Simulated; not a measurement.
**GdAlCu4 (P-6m2): C as an interstitial**

What happens around C as an interstitial in GdAlCu4 (P-6m2)? The defect sits in a supercell of 18 host atoms, whose cell is held.

Program: an electronic-structure code. Level of theory: DFT PBE, scalar-relativistic, plane waves, PAW. These are calculated values, not measurements.

## 1. The system as given

The cell holds 19 atoms (CAl3Cu12Gd3): a = 6.596 Å, b = 6.596 Å, c = 6.596 Å, α = 86.08°, β = 86.08°, γ = 86.08°.

The coordinates of this cell stand in the input of its own run.


Places, in fractions of the supercell: C as an interstitial at (0.861, 0.778, 0.861). Its neighbours start displaced at random, with a spread of 0.05 Å in each coordinate.

## 2. The perfect crystal in the supercell of 18 atoms

The input, input.yaml:

```yaml
crystal:
  lattice:
    - [2.5988988259, 4.501424816, -4.0602000781]
    - [2.5988988309, -4.5014248131, -4.0602000781]
    - [-5.1977976568, -2.9e-09, -4.0602000781]
  atoms:
    - { symbol: Al, position: [0.0, 0.6666666667, 0.3333333333] }
    - { symbol: Al, position: [0.6666666667, 0.3333333333, 1.0] }
    - { symbol: Al, position: [0.3333333333, 0.0, 0.6666666667] }
    - { symbol: Cu, position: [1.0, 0.3333333333, 0.6666666667] }
    - { symbol: Cu, position: [0.6666666667, 0.0, 0.3333333333] }
    - { symbol: Cu, position: [0.3333333333, 0.6666666667, 0.0] }
    - { symbol: Cu, position: [0.8333333333, 0.3324314097, 0.334235257] }
    - { symbol: Cu, position: [0.5, 0.9990980763, 0.0009019237] }
    - { symbol: Cu, position: [0.1666666667, 0.665764743, 0.6675685903] }
    - { symbol: Cu, position: [0.9990980763, 0.0009019237, 0.5] }
    - { symbol: Cu, position: [0.665764743, 0.6675685903, 0.1666666667] }
    - { symbol: Cu, position: [0.3324314097, 0.334235257, 0.8333333333] }
    - { symbol: Cu, position: [0.6675685903, 0.1666666667, 0.665764743] }
    - { symbol: Cu, position: [0.334235257, 0.8333333333, 0.3324314097] }
    - { symbol: Cu, position: [0.0009019237, 0.5, 0.9990980763] }
    - { symbol: Gd, position: [0.3333333333, 0.3333333333, 0.3333333333], spin: 7.73 }
    - { symbol: Gd, position: [0.0, 1.0, 0.0], spin: 7.73 }
    - { symbol: Gd, position: [0.6666666667, 0.6666666667, 0.6666666667], spin: 7.73 }
basis:
  ecutwfc: 420
  xc_grid: 2
kpoints:
  mp_grid: { grid: [3, 3, 3], shift: [0.0, 0.0, 0.0] }
hamiltonian:
  xc: pbe
scf:
  occupations: { method: gaussian, width: 0.05 }
  lower_state_search: "off"
output:
  forces: true
  stress: true
  eigenvalues: true
  populations: true
  hubbard: { sites: [{ species: Gd, l: f }] }
  write_density: true
  write_potential: true
  elf: true
  volumetric_format: npy
magnetization:
  spin_polarized: true
```

On the command line:

```sh
dft run input.yaml --threads 8 --pin off --max-ram 14336MiB --backend cpu --events-out ev --progress --plain --runs-dir out
```

What it wrote:

```text
Warning: RAYON_NUM_THREADS=8 ignored (pool sized by the plan → 8); use --threads N
Gd: projections on atomic orbitals take those of the free atom [Kr 4d10] 4f7 5s2 5p6 5d1 6s2, of charge +0.00 (hamiltonian.pseudopotentials.projection_atoms); the dataset's partial waves leave at most 2.5e-4 of an orbital's norm unspanned inside its sphere
Engine: dft, aarch64-unknown-linux-gnu
Pseudopotentials: kind: paw
Pseudopotential: Al, paw, valence charge 3, recommended cutoff 420 eV (normal), Al.paw
Pseudopotential: Cu, paw, valence charge 19, recommended cutoff 420 eV (normal), Cu.paw
Pseudopotential: Gd, paw, valence charge 18, recommended cutoff 420 eV (normal), Gd.paw
Functional definition: PBE
  parameter kappa = 0.804
  parameter beta = 0.06672455060314922
  exchange = pbe_x(kappa = kappa, mu = beta*pi^2/3)
  correlation = pbe_c(beta = beta)
Crystal: 18 atoms, lattice volume = 284.996 Å³
Basis set: ecut = 420 eV, 5509 PW (Γ), exchange–correlation on 90×90×90 points (8 copies of the dense FFT grid, shifted against one another)
Bands: 189, of which v1, the nominal top of the filled ones, is band 146 counted from 1 (145 counted from 0)
Symmetry: 18 space group operations
Space group: P-6m2 (ITA 187), of the structure as read, at distance tolerance 6.6e-5 Å
Magnetic group: BNS 187.209 (UNI 1439), of the structure as read, at distance tolerance 6.6e-5 Å
k-points: 6 of 27 (time reversal used)
Non-local potential: Al, projectors of the file, l = 0: 2, l = 1: 2, l = 2: 1
Non-local potential: Cu, projectors of the file, l = 0: 3, l = 1: 2, l = 2: 3, l = 3: 1
Non-local potential: Gd, projectors of the file, l = 0: 3, l = 1: 2, l = 2: 2, l = 3: 3
PAW form: soft (Blöchl's): semilocal exchange-correlation on the pseudo side does not see the compensation charge
PAW one-centre angular grid: Al, 110 points (default); XC on 64 Gauss nodes
PAW one-centre angular grid: Cu, 590 points (default); XC on 64 Gauss nodes
PAW one-centre angular grid: Gd, 590 points (default); XC on 64 Gauss nodes
Initial density: superposition of atomic densities (chi_scale 0.1, normalization cell, long waves kept (reshape's long-wave potential 0.00 eV rms))
Starting moments: Σ|m| = 23.19 μB on 3 of 18 sites
Initial wavefunctions: pseudopotential atomic-orbital guess
Functional: x = pbe(κ = 0.804, μ = 0.2195149727645171), c = pbe(β = 0.06672455060314922)
SCF iter   1: F=—  HF=-109224.999536 eV  |F-HF|=—  |Δ(HF+E_count)|=         —  Δρ=6.32e-1 (↑4.32e-1 ↓6.32e-1)  dr2=3.26e3  dr2_m=9.25e1  M=2.420 μB ∫|m|=5.033 μB  β_m=0.02  ethr=3.10e-3  ⟨swp⟩=5.7  Hψ=7581  notcnv=0  defer=2
Mixer restart at iter 1: flushing history
preconditioner: auto → Kerker (q_TF=auto, 2.738 Å⁻¹)  [metal: Δε(μ)=0.006 eV  Ē_g=7.774 eV  σ=0.050 eV  W_gap=0.07  n_scr=92 (ndim 8)  ℏωp=30.2 eV  f_vac=0.000  D(μ)=56.23/eV (n_scr^D=1050)]
spin=Collinear: Kerker preconditioning applied to the charge; magnetization (m = ρ↑ − ρ↓) channel mixes plain (no charge-response kernel on spin).
SCF iter   2: F=—  HF=-109160.509485 eV  |F-HF|=—  |Δ(HF+E_count)|=    6.45e1  Δρ=5.64e-1 (↑3.68e-1 ↓5.64e-1)  dr2=2.53e3  dr2_m=7.97e1  M=2.848 μB ∫|m|=4.548 μB  β_m=0.03  ethr=3.10e-3  ⟨swp⟩=2.3  Hψ=3740  notcnv=0  defer=320
Mixer restart at iter 2: flushing history
SCF iter   3: F=—  HF=-109132.776203 eV  |F-HF|=—  |Δ(HF+E_count)|=    2.77e1  Δρ=2.32e-1 (↑1.73e-1 ↓2.32e-1)  dr2=2.05e2  dr2_m=5.13e1  M=25.512 μB ∫|m|=25.632 μB  β_m=0.10  ethr=3.10e-3  ⟨swp⟩=2.6  Hψ=3695  notcnv=0  defer=317
Mixer restart at iter 3: flushing history
SCF iter   4: F=—  HF=-109127.884623 eV  |F-HF|=—  |Δ(HF+E_count)|=    4.89e0  Δρ=2.07e-1 (↑1.52e-1 ↓2.07e-1)  dr2=1.55e2  dr2_m=4.31e1  M=25.337 μB ∫|m|=25.439 μB  β_m=0.15  ethr=3.10e-3  ⟨swp⟩=2.5  Hψ=2849  notcnv=0  defer=297
Mixer restart at iter 4: flushing history
SCF iter   5: F=—  HF=-109122.452467 eV  |F-HF|=—  |Δ(HF+E_count)|=    5.43e0  Δρ=1.76e-1 (↑1.26e-1 ↓1.76e-1)  dr2=1.03e2  dr2_m=3.29e1  M=25.141 μB ∫|m|=25.215 μB  β_m=0.22  ethr=3.10e-3  ⟨swp⟩=2.2  Hψ=3033  notcnv=0  defer=297
Mixer restart at iter 5: flushing history
[... 6 lines left out ...]
spin-set hold released at iteration 8 (site moments contracting): the magnetisation degrees of freedom join the quasi-Newton model from the next iteration; the mixer history was flushed
[... 10 lines left out ...]
SCF iter  19: F=—  HF=-109115.586480 eV  |F-HF|=—  |Δ(HF+E_count)|=   1.24e-2  Δρ=3.79e-3 (↑1.00e-3 ↓3.79e-3)  dr2=2.29e-2  dr2_m=1.21e-2  M=22.423 μB ∫|m|=22.461 μB  β_m=0.58  ethr=1.62e-5  ⟨swp⟩=2.0  Hψ=3857  notcnv=0  defer=305
SCF iter  20: F=—  HF=-109115.587757 eV  |F-HF|=—  |Δ(HF+E_count)|=   1.28e-3  Δρ=5.55e-4 (↑5.55e-4 ↓5.40e-4)  dr2=3.52e-3  dr2_m=3.06e-4  M=22.484 μB ∫|m|=22.524 μB  β_m=0.70  ethr=7.88e-6  ⟨swp⟩=2.0  Hψ=3340  notcnv=0  defer=305
SCF iter  21: F=—  HF=-109115.589903 eV  |F-HF|=—  |Δ(HF+E_count)|=   2.15e-3  Δρ=1.50e-3 (↑3.73e-4 ↓1.50e-3)  dr2=5.41e-3  dr2_m=1.62e-3  M=22.459 μB ∫|m|=22.498 μB  β_m=0.85  ethr=1.21e-6  ⟨swp⟩=2.0  Hψ=3203  notcnv=0  defer=305
SCF iter  22: F=—  HF=-109115.589650 eV  |F-HF|=—  |Δ(HF+E_count)|=   2.53e-4  Δρ=2.69e-4 (↑2.21e-4 ↓2.69e-4)  dr2=4.86e-4  dr2_m=3.11e-5  M=22.478 μB ∫|m|=22.517 μB  β_m=0.70  ethr=1.21e-6  ⟨swp⟩=2.0  Hψ=3534  notcnv=0  defer=305
SCF iter  23: F=—  HF=-109115.589591 eV  |F-HF|=—  |Δ(HF+E_count)|=   5.90e-5  Δρ=2.82e-4 (↑6.59e-5 ↓2.82e-4)  dr2=2.68e-4  dr2_m=5.97e-5  M=22.480 μB ∫|m|=22.519 μB  β_m=0.66  ethr=1.67e-7  ⟨swp⟩=2.0  Hψ=3058  notcnv=0  defer=305
SCF iter  24: F=—  HF=-109115.589559 eV  |F-HF|=—  |Δ(HF+E_count)|=   3.14e-5  Δρ=4.16e-5 (↑4.16e-5 ↓3.92e-5)  dr2=1.32e-5  dr2_m=4.98e-7  M=22.476 μB ∫|m|=22.515 μB  β_m=0.68  ethr=9.20e-8  ⟨swp⟩=2.0  Hψ=3097  notcnv=0  defer=305
SCF iter  25: F=—  HF=-109115.589444 eV  |F-HF|=—  |Δ(HF+E_count)|=   1.15e-4  Δρ=6.35e-5 (↑1.59e-5 ↓6.35e-5)  dr2=1.03e-5  dr2_m=3.11e-6  M=22.473 μB ∫|m|=22.512 μB  β_m=0.68  ethr=4.55e-9  ⟨swp⟩=2.0  Hψ=3386  notcnv=0  defer=306
SCF iter  26: F=—  HF=-109115.589443 eV  |F-HF|=—  |Δ(HF+E_count)|=   1.69e-6  Δρ=7.29e-6 (↑5.78e-6 ↓7.29e-6)  dr2=4.17e-7  dr2_m=3.76e-8  M=22.474 μB ∫|m|=22.513 μB  β_m=0.84  ethr=3.54e-9  ⟨swp⟩=2.0  Hψ=3109  notcnv=0  defer=306
SCF iter  27: F=—  HF=-109115.589443 eV  |F-HF|=—  |Δ(HF+E_count)|=   5.56e-8  Δρ=4.95e-6 (↑4.52e-6 ↓4.95e-6)  dr2=2.25e-7  dr2_m=7.17e-10  M=22.474 μB ∫|m|=22.513 μB  β_m=0.92  ethr=1.43e-10  ⟨swp⟩=2.0  Hψ=3330  notcnv=0  defer=306
SCF iter  28: F=-109115.589442 eV  HF=-109115.589443 eV  |F-HF|=5.05e-8  |Δ(HF+E_count)|=   2.95e-8  Δρ=2.29e-6 (↑1.26e-6 ↓2.29e-6)  dr2=3.47e-8  dr2_m=1.48e-9  M=22.474 μB ∫|m|=22.513 μB  ethr=3.44e-11  ⟨swp⟩=14.1  Hψ=17350  notcnv=0
SCF 1 converged in 28 iterations: F = -109115.589442 eV  dr2 = 3.47e-8
SCF converged after 28 iterations
Magnetization: 22.4740 μB (156.7370 up, 134.2630 down)
Absolute magnetization: 22.5222 μB (∫|ρ↑−ρ↓|, with the PAW one-centre terms)
Spin contamination: 0.0817 ħ² per cell (⟨S²⟩ above its minimum at these occupations)
Per-site moments (μB) at R_I (Å): [(0.010119034463306175, 1.0433204313852027), (0.010119034463306248, 1.0433204313852027), (0.010119034463306148, 1.0433204313852025), (0.027666725504767363, 1.039338734269686), (0.027666725504767863, 1.0393387342696856), (0.02766672550476713, 1.039338734269686), (0.02337570756578138, 1.039338734269686), (0.02337570756578187, 1.039338734269686), (0.023375707565781622, 1.0393387342696863), (0.02337570756578206, 1.039338734269686), (0.023375707565782628, 1.039338734269686), (0.02337570756578153, 1.039338734269686), (0.02337570756578227, 1.039338734269686), (0.023375707565781927, 1.0393387342696856), (0.023375707565782618, 1.0393387342696863), (7.0321031109230185, 1.237891823997129), (7.0321031109230185, 1.237891823997129), (7.032103110923021, 1.237891823997129)]
Free energy (F): -109115.589442 eV
Harris-Foulkes:  -109115.589443 eV  (|F-HF|=5.05e-8)
Internal energy: -109115.572622 eV  (E = F + TS)
E sigma→0 (E₀):  -109115.581032 eV
Entropy (-TS):   -0.016821 eV (-0.934 meV/atom)
Fermi energy:    13.981012 eV
--- Per-component energies (eV) ---
  E_band       = -4920.259609
  E_kinetic    = 4874.237168
  E_local      = -65758.462305  (includes V_loc(G=0)·N_el)
  E_nonlocal   = 5547.727202
  E_hartree    = 29178.323677
  E_xc         = -1896.723592
  E_vxc        = -2236.191213  (∫ρ·V_xc dr)
  E_paw        = -40682.831288  (= ΣΔE_a)
  E_vpaw       = -5704.230952  (= ΣTr[D̂ρ^β])
  E_aug_tail   = 0.003475  (compensation charges beyond the density's cutoff)
  E_ewald      = -40377.846959
  E_smearing   = -0.016821  (= −TS)
  E_closure    = -0.000000  (closes the sum)
  Σ components = -109115.589442   (vs F -109115.589442, Δ=0.00e0)
--- Forces (eV/Å), atoms counted from 1 ---
  atom   1  Al     0.00000000    -0.00000000    -0.00000000
  atom   2  Al     0.00000000    -0.00000000    -0.00000000
  atom   3  Al     0.00000000    -0.00000000    -0.00000000
  atom   4  Cu     0.00000000    -0.00000000    -0.00000000
  atom   5  Cu     0.00000000    -0.00000000    -0.00000000
  atom   6  Cu     0.00000000    -0.00000000    -0.00000000
  atom   7  Cu     0.00057973    -0.00033471     0.00000000
  atom   8  Cu     0.00057973    -0.00033471    -0.00000000
  atom   9  Cu     0.00057973    -0.00033471    -0.00000000
  atom  10  Cu    -0.00000000     0.00066942     0.00000000
  atom  11  Cu    -0.00000000     0.00066942     0.00000000
  atom  12  Cu    -0.00000000     0.00066942     0.00000000
  atom  13  Cu    -0.00057973    -0.00033471     0.00000000
  atom  14  Cu    -0.00057973    -0.00033471     0.00000000
  atom  15  Cu    -0.00057973    -0.00033471     0.00000000
  atom  16  Gd    -0.00000000     0.00000000     0.00000000
  atom  17  Gd    -0.00000000     0.00000000     0.00000000
  atom  18  Gd    -0.00000000     0.00000000     0.00000000
  max |Σ_I F_I| component: 8.18e-17 eV/Å
--- Stress (GPa, compression-positive) ---
        0.000768      -0.000000      -0.000000
       -0.000000       0.000768      -0.000000
       -0.000000      -0.000000      -0.000643
  P = ⅓ Tr σ = 0.0003 GPa (0.003 kbar)
--- Band table (eV; the first three rows and the last of 12) ---
  k-point 0 ↑: bands = ["-98.8824", "-98.8795", "-98.8795", "-98.8789", "-98.8789", "-98.8765", "-98.8765", "-98.8764", "-98.8764", "-98.8442", "-98.8442", "-98.8438", "-56.2922", "-56.2819", "-56.2819", "-56.2810", "-56.2807", "-56.2807", "-56.2778", "-56.2778", "-56.2729", "-56.2729", "-56.2638", "-56.2638", "-56.2546", "-56.2546", "-56.2415", "-56.2415", "-56.2294", "-56.2294", "-56.2104", "-56.2104", "-56.2083", "-56.2083", "-56.2071", "-56.2071", "-56.2045", "-56.2045", "-56.1993", "-56.1993", "-56.1983", "-56.1983", "-56.1977", "-56.1977", "-56.1896", "-56.1872", "-56.1872", "-56.1861", "-31.1959", "-31.1925", "-31.1925", "-8.6612", "-8.6612", "-8.6605", "-8.6605", "-8.6570", "-8.6570", "-8.6263", "-8.6263", "-8.5392", "5.0169", "7.3440", "7.3440", "8.4198", "8.4198", "9.0898", "9.0898", "9.1781", "9.2460", "9.2460", "9.2699", "9.2699", "9.2731", "9.2731", "9.2765", "9.2765", "9.2879", "9.2955", "9.2982", "9.2982", "9.2997", "9.2997", "9.3010", "9.3010", "9.3025", "9.3025", "9.3310", "9.3906", "9.3906", "9.4368", "9.4368", "9.7133", "9.7133", "9.8248", "9.9138", "9.9475", "9.9475", "10.0911", "10.0911", "10.1260", "10.1260", "10.2109", "10.2109", "10.2344", "10.2344", "10.3021", "10.3021", "10.4787", "10.4787", "10.5087", "10.5087", "10.6068", "10.6821", "10.6821", "10.7533", "10.7533", "10.8186", "10.8186", "10.8896", "10.8896", "10.9294", "10.9294", "11.1232", "11.1232", "11.1266", "11.1266", "11.2606", "11.2606", "11.2879", "11.2879", "11.3088", "11.3088", "11.3761", "11.3761", "11.3917", "11.3917", "11.4162", "11.4910", "11.4910", "11.6931", "11.6931", "11.7223", "11.7223", "11.7262", "11.7262", "12.1122", "12.1763", "12.1763", "12.2871", "12.6843", "12.6843", "12.7229", "12.7229", "13.2752", "13.2752", "13.7703", "14.0238", "14.0238", "14.2463", "14.6370", "14.6370", "14.9977", "14.9977", "15.9080", "15.9080", "16.8732", "16.8732", "16.8810", "16.8810", "16.8968", "16.8968", "17.9738", "17.9738", "18.3521", "19.1903", "19.1903", "19.7157", "19.7157", "20.6519", "20.6519", "20.6766", "20.6766", "20.7740", "20.7740", "21.3904", "21.8580", "21.9888", "21.9888", "22.1302"]
[... 3 lines left out ...]
--- Löwdin populations: 18 sites ---
  site symbol       q [e]    m [muB]
     0     Al      3.9132     0.0385
     1     Al      3.9132     0.0385
     2     Al      3.9132     0.0385
     3     Cu     18.6015     0.0177
     4     Cu     18.6015     0.0177
     5     Cu     18.6015     0.0177
     6     Cu     18.5963     0.0069
     7     Cu     18.5963     0.0069
     8     Cu     18.5963     0.0069
     9     Cu     18.5963     0.0069
    10     Cu     18.5963     0.0069
    11     Cu     18.5963     0.0069
    12     Cu     18.5963     0.0069
    13     Cu     18.5963     0.0069
    14     Cu     18.5963     0.0069
    15     Gd     18.0549     7.3519
    16     Gd     18.0549     7.3519
    17     Gd     18.0549     7.3519
  spilling = 0.006615 (of n_electrons = 291.000000)
--- Occupation matrices: 3 shells (Löwdin-built; ε = 2.00e-2, provisional) ---
  Gd15 f_4F: site group D3h (-6m2); on the run's cell D3 (32)
  Gd15 f_4F up     Tr n = 6.9952  λ = 0.999 0.999 0.999 0.999 0.999 0.999 0.999  [7× z3 0.14 E''(0.29)/E(0.57)]
  Gd15 f_4F dn     Tr n = 0.1230  λ = 0.013 0.013 0.014 0.015 0.017 0.017 0.033  [7× z3 0.14 E''(0.29)/E(0.57)]
  Gd16 f_4F: site group D3h (-6m2); on the run's cell D3 (32)
  Gd16 f_4F up     Tr n = 6.9952  λ = 0.999 0.999 0.999 0.999 0.999 0.999 0.999  [7× z3 0.14 E''(0.29)/E(0.57)]
  Gd16 f_4F dn     Tr n = 0.1230  λ = 0.013 0.013 0.014 0.015 0.017 0.017 0.033  [7× z3 0.14 E''(0.29)/E(0.57)]
  Gd17 f_4F: site group D3h (-6m2); on the run's cell D3 (32)
  Gd17 f_4F up     Tr n = 6.9952  λ = 0.999 0.999 0.999 0.999 0.999 0.999 0.999  [7× z3 0.14 E''(0.29)/E(0.57)]
  Gd17 f_4F dn     Tr n = 0.1230  λ = 0.013 0.013 0.014 0.015 0.017 0.017 0.033  [7× z3 0.14 E''(0.29)/E(0.57)]
  Tr n, λ and their labels are of the run-group-symmetrised matrices; stabiliser: 18 of 36 elements of G0×{1,Θ} (closed), max defect 6.2e-15 at τ = 4.2e-3
```

It took 44 s on 8 threads of Arm Neoverse V1, shared host; peak memory 2.4 GiB.

Result: volume 15.833 Å³/atom, pressure 0.00 GPa, no gap, spin moments in the atoms' spheres Gd 7.03 μB.

## 3. Charge 0, atoms relaxed

input.yaml: that of step 2 with these lines changed.

```diff
@@ -14,5 +14,5 @@
     - { symbol: Cu, position: [0.5, 0.9990980763, 0.0009019237] }
-    - { symbol: Cu, position: [0.1666666667, 0.665764743, 0.6675685903] }
+    - { symbol: Cu, position: [0.1641990485, 0.6721216564, 0.6699004245] }
     - { symbol: Cu, position: [0.9990980763, 0.0009019237, 0.5] }
-    - { symbol: Cu, position: [0.665764743, 0.6675685903, 0.1666666667] }
+    - { symbol: Cu, position: [0.6809652691, 0.6761852469, 0.1721083326] }
     - { symbol: Cu, position: [0.3324314097, 0.334235257, 0.8333333333] }
@@ -20,6 +20,7 @@
     - { symbol: Cu, position: [0.334235257, 0.8333333333, 0.3324314097] }
-    - { symbol: Cu, position: [0.0009019237, 0.5, 0.9990980763] }
+    - { symbol: Cu, position: [0.0025577075, 0.4882076896, 0.9951708393] }
     - { symbol: Gd, position: [0.3333333333, 0.3333333333, 0.3333333333], spin: 7.73 }
-    - { symbol: Gd, position: [0.0, 1.0, 0.0], spin: 7.73 }
-    - { symbol: Gd, position: [0.6666666667, 0.6666666667, 0.6666666667], spin: 7.73 }
+    - { symbol: Gd, position: [0.002441232, 0.9893740478, -0.0012358069], spin: 7.73 }
+    - { symbol: Gd, position: [0.6730452345, 0.6743571112, 0.6590958393], spin: 7.73 }
+    - { symbol: C, position: [0.8577982896, 0.7771355594, 0.859380074] }
 basis:
@@ -36,3 +37,3 @@
   forces: true
-  stress: true
+  stress: false
   eigenvalues: true
@@ -46 +47,5 @@
   spin_polarized: true
+relax:
+  adjacent_minimum: "off"
+  f_tol: 0.03
+  max_steps: 40
```

On the command line:

```sh
dft run input.yaml --threads 8 --pin off --max-ram 14336MiB --backend cpu --events-out ev --progress --plain --runs-dir out
```

What it wrote (excerpt; [...] marks lines left out):

```text
Warning: RAYON_NUM_THREADS=8 ignored (pool sized by the plan → 8); use --threads N
Gd: projections on atomic orbitals take those of the free atom [Kr 4d10] 4f7 5s2 5p6 5d1 6s2, of charge +0.00 (hamiltonian.pseudopotentials.projection_atoms); the dataset's partial waves leave at most 2.5e-4 of an orbital's norm unspanned inside its sphere
[...]
Pseudopotentials: kind: paw
Pseudopotential: Al, paw, valence charge 3, recommended cutoff 420 eV (normal), Al.paw
Pseudopotential: Cu, paw, valence charge 19, recommended cutoff 420 eV (normal), Cu.paw
Pseudopotential: Gd, paw, valence charge 18, recommended cutoff 420 eV (normal), Gd.paw
Pseudopotential: C, paw, valence charge 4, recommended cutoff 420 eV (normal), C.paw
Functional definition: PBE
[...]
Crystal: 19 atoms, lattice volume = 284.996 Å³
[...]
spin=Collinear: Kerker preconditioning applied to the charge; magnetization (m = ρ↑ − ρ↓) channel mixes plain (no charge-response kernel on spin).
[...]
spin-set hold released at iteration 8 (site moments contracting): the magnetisation degrees of freedom join the quasi-Newton model from the next iteration; the mixer history was flushed
[...]
relax step   1: F+E_penalty+E_count = -109363.86330245 eV  Δ(F+E_penalty+E_count) = +0.000e0 eV  max|allowed force component| = 3.131e0 eV/Å  Δτ_max = 0.0000 Å  (25 SCF iters, dr2 threshold 2.25e-5 eV, accepted)
[...]
Starting moments: Σ|m| = 23.19 μB on 3 of 19 sites; this step starts from the density that it was given
[...]
spin=Collinear: Kerker preconditioning applied to the charge; magnetization (m = ρ↑ − ρ↓) channel mixes plain (no charge-response kernel on spin).
[...]
SCF iter   6: F=—  HF=-109364.625439 eV  |F-HF|=—  |Δ(HF+E_count)|=   2.47e-2  Δρ=7.02e-3 (↑1.11e-3 ↓7.02e-3)  dr2=1.74e-1  dr2_m=3.38e-2  M=21.331 μB ∫|m|=21.716 μB  β_m=0.69  ethr=8.81e-5  ⟨swp⟩=2.7  Hψ=6855  notcnv=0  defer=734
```

## 4. The log goes on: C_i, charge +0, atoms relaxed at the host's cell

The log, continued (excerpt; [...] marks lines left out):

```text
SCF iter   7: F=—  HF=-109364.618343 eV  |F-HF|=—  |Δ(HF+E_count)|=   7.10e-3  Δρ=5.72e-3 (↑1.30e-3 ↓5.72e-3)  dr2=1.30e-1  dr2_m=1.95e-2  M=21.332 μB ∫|m|=21.712 μB  β_m=0.84  ethr=5.90e-5  ⟨swp⟩=1.7  Hψ=5020  notcnv=0  defer=734
[...]
relax step   2: F+E_penalty+E_count = -109364.59169094 eV  Δ(F+E_penalty+E_count) = -7.284e-1 eV  max|allowed force component| = 7.611e-1 eV/Å  Δτ_max = 0.1998 Å  (14 SCF iters, dr2 threshold 1.00e-4 eV, accepted)
[...]
relax step   5: F+E_penalty+E_count = -109364.88622102 eV  Δ(F+E_penalty+E_count) = -1.270e-2 eV  max|allowed force component| = 1.481e-2 eV/Å  Δτ_max = 0.0430 Å  (11 SCF iters, dr2 threshold 1.58e-6 eV, accepted)
[...]
relax step   6: F+E_penalty+E_count = -109364.88622113 eV  Δ(F+E_penalty+E_count) = -1.099e-7 eV  max|allowed force component| = 1.479e-2 eV/Å  Δτ_max = 0.0000 Å  (4 SCF iters, accepted)
SCF converged after 4 iterations
Magnetization: 21.4050 μB (158.2025 up, 136.7975 down)
Absolute magnetization: 21.7713 μB (∫|ρ↑−ρ↓|, with the PAW one-centre terms)
Spin contamination: 0.1176 ħ² per cell (⟨S²⟩ above its minimum at these occupations)
[...]
Free energy (F): -109364.886221 eV
[...]
E sigma→0 (E₀):  -109364.882588 eV
Entropy (-TS):   -0.007267 eV (-0.382 meV/atom)
Fermi energy:    14.208110 eV
[...]
--- Forces (eV/Å), atoms counted from 1 ---
  atom   1  Al    -0.00318932    -0.00143230    -0.00748241
  atom   2  Al     0.00944855     0.00458731    -0.01405715
  atom   3  Al     0.00040534    -0.00076014    -0.00346008
  atom   4  Cu    -0.00098961    -0.01234269     0.00736875
  atom   5  Cu    -0.00104537    -0.00697687     0.00326206
  atom   6  Cu     0.00299267    -0.01002296    -0.00183340
  atom   7  Cu     0.00500018     0.00139668     0.00939919
  atom   8  Cu     0.01086750     0.00995789     0.00594520
[...]
--- Band table (eV; the first three rows and the last of 28) ---
```

(Part 1 of 2 ends here.)
